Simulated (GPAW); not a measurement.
SnTe3:

```xyz
4
Lattice="0.0000 3.8612 3.8612 3.8612 0.0000 3.8612 3.8612 3.8612 0.0000" Properties=species:S:1:pos:R:3 pbc="T T T"
Te    3.8612    3.8612    3.8612
Te    5.7918    5.7918    5.7918
Te    1.9306    1.9306    1.9306
Sn    0.0000    0.0000    0.0000
```

The cell comes from a database or a generator and needn't be the stable form of this composition.

| Quantity | Value |
| --- | --- |
| Program | GPAW 26.7.0 |
| Task | relaxation of cell and atoms |
| Functional | PBEsol |
| Dispersion | D3 |
| Potentials or basis | PAW data sets generated in the run's folder for this functional |
| Cutoff | 600 eV |
| Basis | pw |
| k mesh | 6 × 6 × 6 |
| Occupations | fermi-dirac, width 0.05 eV |
| Spin | no spin polarisation |

At the start: pressure -4.0 GPa; volume 28.78 Å³/atom.

**Question.** How do energy, volume and symmetry change on relaxing?

**Answer.** Over 4 steps the energy falls by 30.2 meV/atom and the volume is 26.46 Å³/atom (-8.1 %); space group Fm-3m (No. 225, to 0.05 Å).

Step by step:
```tsv
step	energy change (eV)	largest force (eV/Å)	pressure (GPa)	volume (Å³)
1	0.0000	0.0000	-3.97	115.13
2	-0.0204	0.0000	-3.67	114.26
3	-0.1200	0.0000	0.41	105.01
4	-0.1209	0.0000	-0.04	105.84
```

Final structure:
```
CELL_PARAMETERS angstrom
0.00000 3.75441 3.75441
3.75441 0.00000 3.75441
3.75441 3.75441 0.00000
ATOMIC_POSITIONS crystal
Te 0.50000 0.50000 0.50000
Te 0.75000 0.75000 0.75000
Te 0.25000 0.25000 0.25000
Sn 0.00000 0.00000 0.00000
```

Caveat: the real-space grid changes only in steps as the cell moves; pairwise dispersion overbinds metals, which lowers pressure and volume.

The PBEsol+D3 cell relaxation behind this (4 atoms in its input) took 2.3 min on one thread of Arm Neoverse V1. The host was shared, so the time is rough.
